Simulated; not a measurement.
**GaP2 (sextet): inputs that go wrong**

2 inputs are run for GaP2 (sextet) as typed; the log has to tell whether the result can be used and what must change.

The runs use an electronic-structure code, Gaussian basis; the settings change from run to run.

35 further runs of the same task are left out: 24 that didn't finish, 11 set aside as unsound or not needed.

**1. What is computed**

The geometry is a PBE0/def2-TZVP stationary point (not a proven minimum) of the parent state, kept for this charge and spin. No spin-orbit coupling is included. The filled d shell of Ga may be among the frozen orbitals whatever the setting's name suggests; the logs give the count.

3 atoms, charge 0, spin multiplicity 6.

Atoms are counted from 1 here; the program's logs count them from 0.

Bond lengths: P1–Ga2 2.203 Å, Ga2–P3 2.203 Å. Angles: P1–Ga2–P3 180.0°.

**2. Try 1**

in.yaml reads:

```yaml
crystal:
  periodic: [false, false, false]
  atoms:
    - {symbol: P, position_ang: [0.000000, 0.000000, 2.203300]}
    - {symbol: Ga, position_ang: [0.000000, 0.000000, 0.000000]}
    - {symbol: P, position_ang: [0.000000, 0.000000, -2.203300]}
basis:
  gaussian: {orbitals: STO-3G}
magnetization: {spin_polarized: false, initial_magnetization: 5}
hamiltonian: {xc: pbe0}
correlation: {method: sc_nevpt2, electrons: outside_noble_gas, active_space: {window: {electrons: 7, orbitals: 7}}}
```

The run is started by

```bash
> dft run in.yaml --threads 1 --pin off --events-out ev --progress --plain --max-ram 2393MiB
```

The program printed:

```text
Error: invalid value for `correlation.active_space`: it starts from restricted Hartree–Fock orbitals; set hamiltonian.xc: hf without magnetization.spin_polarized
```

Wall time 0.07 s (1 thread of Intel Xeon at 2.50GHz, shared host).

**Diagnosis.** The run was refused. An active space is asked on a functional's orbitals. To mend it, start from Hartree-Fock.

**3. Try 2**

in.yaml reads:

```yaml
crystal:
  periodic: [false, false, false]
  atoms:
    - {symbol: P, position_ang: [0.000000, 0.000000, 1.165986]}
    - {symbol: Ga, position_ang: [0.000000, 0.000000, 0.000000]}
    - {symbol: P, position_ang: [0.000000, 0.000000, -1.165986]}
basis:
  gaussian: {orbitals: STO-3G}
magnetization: {spin_polarized: false, initial_magnetization: 5}
correlation: {method: fci, electrons: outside_noble_gas}
output: {forces: true}
```

Same command.

The program printed, cut to the lines that bear on the results:

```text
Functional definition: HF
  name "HF"
  cite "Fock, Z. Phys. 61, 126 (1930) doi:10.1007/BF01340294"
  parent pbe
[...]
624 factors; integrals over basis functions are off by at most 3.5e-8 eV
[...]
mean field -69976.60375790 eV, -2571.5927562573 hartree, gradient 1.0e-6 eV, S^2 8.750000; 2 other end points of the search recorded, 0 dependent functions left out
24 core orbitals not correlated: weight in the atoms' cores, before any rotation towards them, 0.823 or more for the frozen orbitals, at most 0.131 for the correlated occupied ones
reference -69976.60375790 eV, -2571.5927562573 hartree; 9, 4 occupied and 3, 8 virtual orbitals, 624 factors
state -69977.77518554 eV, -2571.6358054288 hartree
[...]
Total energy: -69977.77518554 eV, -2571.6358054288 hartree
Atom 0 at     0.000000     0.000000     1.165986 Å, force    -0.000000     0.000000   167.245242 eV/Å
Atom 1 at     0.000000     0.000000     0.000000 Å, force     0.000000    -0.000000    -0.000000 eV/Å
Atom 2 at     0.000000     0.000000    -1.165986 Å, force    -0.000000     0.000000  -167.245242 eV/Å
Dipole moment:    -0.000000     0.000000     0.000000 e Å
```

Run time: 12 s. Hardware: 1 thread of Intel Xeon at 2.50GHz, shared host.

Diagnosis: The run converged, which proves nothing about the input. The coordinates are scaled by the bohr-ångström factor. The shortest distance is 1.17 Å, against 2.20 Å in the geometry of step 1. Its energy belongs to another geometry. Fix: restore the coordinates in ångström.

**4. Summary**

```tsv
try	level	ended	cause	time
1	NEVPT2(7,7)/STO-3G	refused	an active space is asked on a functional's orbitals	0.07 s
2	FCI/STO-3G	converged	the coordinates are scaled by the bohr-ångström factor	12 s
```

1 refused, 1 converged. The input that converges on a wrong geometry or spin is the dangerous one: no error points at it, so geometry and ⟨S²⟩ have to be checked.
